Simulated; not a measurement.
# AlF₃H₂Si: single points with varied inputs, part 2 of 2

Gaussian basis; the settings change from run to run. The steps go on from the part before.

## 7. SPW92/pcseg-2

Options: atoms shaken by 0.08 Å.

Contents of in.yaml:

```yaml
crystal:
  periodic: [false, false, false]
  atoms:
    - {symbol: F, position_ang: [0.535164, -0.899353, 1.997291]}
    - {symbol: Si, position_ang: [0.541831, -0.806415, 0.315181]}
    - {symbol: F, position_ang: [-0.469624, -2.063433, -0.109340]}
    - {symbol: F, position_ang: [2.005517, -1.017968, -0.091629]}
    - {symbol: Al, position_ang: [-0.673666, 1.180236, -0.504572]}
    - {symbol: H, position_ang: [-1.226179, 2.270286, 0.469245]}
    - {symbol: H, position_ang: [-0.893384, 1.129409, -2.059118]}
basis:
  gaussian: {orbitals: pcseg-2}
hamiltonian: {xc: {name: SPW92}}
```

Command:

```bash
$ dft run in.yaml --threads 2 --pin off --events-out ev --progress --plain --max-ram 4352MiB
```

Output:

```text
Functional definition: SPW92
  name "SPW92"
  cite "Dirac, Proc. Camb. Phil. Soc. 26, 376 (1930) doi:10.1017/S0305004100016108"
  cite "Slater, Phys. Rev. 81, 385 (1951) doi:10.1103/PhysRev.81.385"
  cite "Perdew & Wang, Phys. Rev. B 45, 13244 (1992) doi:10.1103/PhysRevB.45.13244"
  exchange = slater_x
  correlation = pw_c
1087 factors; their error is unknown
mean field evaluation 1: about -22549.9948 eV, gradient 5.6e1 eV
mean field evaluation 2: about -22533.2038 eV, gradient 1.2e2 eV
mean field evaluation 4: about -22554.6684 eV, gradient 7.1e0 eV
mean field evaluation 8: about -22554.7378 eV, gradient 1.8e-1 eV
mean field evaluation 16: about -22554.6951 eV, gradient 4.4e-5 eV
mean field -22554.69510577 eV, -828.8697570157 hartree, gradient 4.4e-5 eV, S^2 0.000000; 0 other end points of the search recorded, 0 dependent functions left out
reference -22554.69515207 eV, -828.8697587170 hartree; 28, 28 occupied and 158, 158 virtual orbitals, 1087 factors
Total energy: -22554.69515207 eV, -828.8697587170 hartree
```

Run time: 1.4 s. Hardware: 2 threads of Arm Neoverse V1, shared host.

## 8. SVWN5/6-31++G**

This run has charge -1, multiplicity 2, coordinates scaled by 0.96.

Contents of in.yaml:

```yaml
crystal:
  periodic: [false, false, false]
  atoms:
    - {symbol: F, position_ang: [0.558320, -0.814690, 1.876120]}
    - {symbol: Si, position_ang: [0.461591, -0.789545, 0.355397]}
    - {symbol: F, position_ang: [-0.238827, -2.085532, -0.041714]}
    - {symbol: F, position_ang: [1.893986, -0.902220, -0.157749]}
    - {symbol: Al, position_ang: [-0.644404, 1.117337, -0.507003]}
    - {symbol: H, position_ang: [-1.187983, 2.167470, 0.444903]}
    - {symbol: H, position_ang: [-0.783928, 1.241901, -2.013825]}
basis:
  gaussian: {orbitals: "6-31++G**"}
total_charge: -1
magnetization: {spin_polarized: true, initial_magnetization: 1}
hamiltonian: {xc: {name: SVWN5}}
```

The command is unchanged.

Output:

```text
Functional definition: SVWN5
  name "SVWN5"
  cite "Dirac, Proc. Camb. Phil. Soc. 26, 376 (1930) doi:10.1017/S0305004100016108"
  cite "Slater, Phys. Rev. 81, 385 (1951) doi:10.1103/PhysRev.81.385"
  cite "Vosko, Wilk & Nusair, Can. J. Phys. 58, 1200 (1980) doi:10.1139/p80-159"
  exchange = slater_x
  correlation = vwn5_c
1040 factors; their error is unknown
mean field evaluation 1: about -22548.0878 eV, gradient 1.6e1 eV
mean field evaluation 2: about -22547.0044 eV, gradient 1.9e1 eV
mean field evaluation 4: about -22550.6525 eV, gradient 2.0e0 eV
mean field evaluation 8: about -22550.6650 eV, gradient 3.6e-2 eV
mean field evaluation 16: about -22550.6042 eV, gradient 3.7e-5 eV
mean field -22550.60416210 eV, -828.7194176087 hartree, gradient 3.7e-5 eV, S^2 0.751592; 0 other end points of the search recorded, 0 dependent functions left out
reference -22550.60421798 eV, -828.7194196622 hartree; 29, 28 occupied and 86, 87 virtual orbitals, 1040 factors
Total energy: -22550.60421798 eV, -828.7194196622 hartree
```

It took 1.8 s on 2 threads of Arm Neoverse V1, shared host.

⟨S²⟩ 0.752.

## 9. rPW86-PBE/6-31G

This run has a point charge of 2.00 e beside it, the search for lower states set to full.

Contents of in.yaml:

```yaml
crystal:
  periodic: [false, false, false]
  atoms:
    - {symbol: F, position_ang: [0.581583, -0.848635, 1.954292]}
    - {symbol: Si, position_ang: [0.480824, -0.822443, 0.370206]}
    - {symbol: F, position_ang: [-0.248779, -2.172429, -0.043452]}
    - {symbol: F, position_ang: [1.972902, -0.939812, -0.164322]}
    - {symbol: Al, position_ang: [-0.671255, 1.163893, -0.528128]}
    - {symbol: H, position_ang: [-1.237482, 2.257781, 0.463441]}
    - {symbol: H, position_ang: [-0.816592, 1.293647, -2.097735]}
basis:
  gaussian: {orbitals: 6-31G, point_charges: [{charge: 2.00, position_ang: [6.701, 0.431, -0.250]}]}
hamiltonian: {xc: {name: rPW86-PBE}}
scf: {lower_state_search: full}
output: {forces: true}
```

Same command.

Output:

```text
Functional definition: rPW86-PBE
  name "rPW86-PBE"
  cite "Murray, Lee & Langreth, J. Chem. Theory Comput. 5, 2754 (2009) doi:10.1021/ct900365q"
  cite "Perdew, Burke & Ernzerhof, Phys. Rev. Lett. 77, 3865 (1996) doi:10.1103/PhysRevLett.77.3865"
  parent pbe
  exchange = rpw86_x
  correlation = pbe_c
737 factors; their error is unknown
mean field evaluation 1: about -22679.8742 eV, gradient 5.9e1 eV
mean field evaluation 2: about -22663.1292 eV, gradient 1.2e2 eV
mean field evaluation 4: about -22685.3776 eV, gradient 4.6e0 eV
mean field evaluation 8: about -22685.4167 eV, gradient 1.1e-1 eV
mean field evaluation 16: about -22679.8076 eV, gradient 5.9e1 eV
mean field -22685.35039748 eV, -833.6712504247 hartree, gradient 6.2e-5 eV, S^2 0.000000; 0 other end points of the search recorded, 0 dependent functions left out
the calculation of the forces begins
reference -22685.35052067 eV, -833.6712549517 hartree; 28, 28 occupied and 29, 29 virtual orbitals, 737 factors
Total energy: -22685.35052067 eV, -833.6712549517 hartree
Atom 0 at     0.581583    -0.848635     1.954292 Å, force     0.564005    -0.082841     4.177159 eV/Å
Atom 1 at     0.480824    -0.822443     0.370206 Å, force    -3.262801     3.854353    -1.671200 eV/Å
Atom 2 at    -0.248779    -2.172429    -0.043452 Å, force    -1.675140    -3.471578    -1.068479 eV/Å
Atom 3 at     1.972902    -0.939812    -0.164322 Å, force     4.677869    -0.300794    -1.407914 eV/Å
Atom 4 at    -0.671255     1.163893    -0.528128 Å, force    -0.306044     0.033353    -0.000341 eV/Å
Atom 5 at    -1.237482     2.257781     0.463441 Å, force     0.003457     0.137469     0.252246 eV/Å
Atom 6 at    -0.816592     1.293647    -2.097735 Å, force     0.108958    -0.059694    -0.298605 eV/Å
Dipole moment:    -0.562889     0.578597    -0.227984 e Å
```

Run time: 2.9 s. Hardware: 2 threads of Arm Neoverse V1, shared host.

Largest force 5.319 eV/Å, dipole 4.03 D.

## 10. revPBE/aug-cc-pVTZ

Options: charge +1, multiplicity 2, D4 dispersion.

Changes to in.yaml since step 9:

```diff
@@ -11,5 +11,6 @@
 basis:
-  gaussian: {orbitals: 6-31G, point_charges: [{charge: 2.00, position_ang: [6.701, 0.431, -0.250]}]}
-hamiltonian: {xc: {name: rPW86-PBE}}
-scf: {lower_state_search: full}
+  gaussian: {orbitals: aug-cc-pVTZ}
+total_charge: 1
+magnetization: {spin_polarized: true, initial_magnetization: 1}
+hamiltonian: {xc: {name: revPBE}, dispersion: d4}
 output: {forces: true}
```

Launched as before.

Output:

```text
Functional definition: revPBE
  name "revPBE"
  cite "Zhang & Yang, Phys. Rev. Lett. 80, 890 (1998) doi:10.1103/PhysRevLett.80.890"
  cite "Perdew, Burke & Ernzerhof, Phys. Rev. Lett. 77, 3865 (1996) doi:10.1103/PhysRevLett.77.3865"
  parameter kappa = 1.245
  parameter beta = 0.06672455060314922
  exchange = pbe_x(kappa = kappa, mu = beta*pi^2/3)
  correlation = pbe_c(beta = beta)
1432 factors; their error is unknown
mean field evaluation 1: about -22631.9533 eV, gradient 7.7e1 eV
mean field evaluation 2: about -22165.3470 eV, gradient 2.9e2 eV
mean field evaluation 4: about -22645.9802 eV, gradient 2.2e1 eV
mean field evaluation 8: about -22649.7756 eV, gradient 3.8e0 eV
mean field evaluation 16: about -22649.9586 eV, gradient 6.5e-3 eV
mean field evaluation 32: about -22649.8465 eV, gradient 3.3e0 eV
mean field -22649.95860891 eV, -832.3706261841 hartree, gradient 6.2e-5 eV, S^2 0.752992; 3 other end points of the search recorded, 0 dependent functions left out
the calculation of the forces begins
reference -22649.95867963 eV, -832.3706287832 hartree; 28, 27 occupied and 256, 257 virtual orbitals, 1432 factors
Total energy: -22650.29842317 eV, -832.3831141278 hartree
Atom 0 at     0.581583    -0.848635     1.954292 Å, force    -0.433123     0.802314     0.216517 eV/Å
Atom 1 at     0.480824    -0.822443     0.370206 Å, force     1.789915    -3.092448     1.340701 eV/Å
Atom 2 at    -0.248779    -2.172429    -0.043452 Å, force    -0.742330     0.367915    -0.499633 eV/Å
Atom 3 at     1.972902    -0.939812    -0.164322 Å, force     0.037537     0.799846    -0.541451 eV/Å
Atom 4 at    -0.671255     1.163893    -0.528128 Å, force    -1.034668     1.783455    -0.793282 eV/Å
Atom 5 at    -1.237482     2.257781     0.463441 Å, force     0.106793    -0.137189     0.649382 eV/Å
Atom 6 at    -0.816592     1.293647    -2.097735 Å, force     0.275875    -0.523893    -0.372234 eV/Å
Dipole moment:    -0.668203     1.153785    -0.511383 e Å
```

Wall time 17 s (2 threads of Arm Neoverse V1, shared host); peak memory 0.5 GiB.

Largest force 3.816 eV/Å, ⟨S²⟩ 0.753.

## 11. The runs in one table

| level | charge | multiplicity | geometry | functions | energy (eV) | time |
| --- | --- | --- | --- | --- | --- | --- |
| wB97/def2-mTZVP | 0 | 1 | relaxed | 107 | -22664.434 | 4.1 s |
| SPW92/aug-cc-pVDZ | 0 | 1 | shaken | 141 | -22549.573 | 1.6 s |
| HSE06/cc-pVDZ | 0 | 1 | relaxed | 88 | -22647.081 | 2.2 s |
| PBE0-DH/aug-pcseg-2 | 1 | 2 | relaxed | 284 | -22640.359 | 17 s |
| PBE-QIDH/6-31G* | 0 | 1 | relaxed | 87 | -22638.912 | 1.2 s |
| SPW92/pcseg-2 | 0 | 1 | shaken | 186 | -22554.695 | 1.4 s |
| SVWN5/6-31++G** | -1 | 2 | scaled | 115 | -22550.604 | 1.8 s |
| rPW86-PBE/6-31G | 0 | 1 | relaxed, point charge | 57 | -22685.351 | 2.9 s |
| revPBE/aug-cc-pVTZ | 1 | 2 | relaxed | 284 | -22650.298 | 17 s |

## 12. What came out

What follows sums up all 2 parts.

| quantity | value |
| --- | --- |
| runs | 9 |
| quickest | PBE-QIDH/6-31G*, 1.2 s |
| slowest | PBE0-DH/aug-pcseg-2, 17 s |
| spread of total energies, same state and geometry | 25.5 eV |

Run time spans a factor of 14, from PBE-QIDH/6-31G* to PBE0-DH/aug-pcseg-2. The jobs differ in tasks and options as well as level. Total energies at one charge and spin differ by 26 eV between levels, so only differences within one level mean anything. At the PBE0-D4/def2-TZVP geometry and in the same state, runs without warnings or point charges leave forces up to 2.19 eV/Å (HSE06/cc-pVDZ).
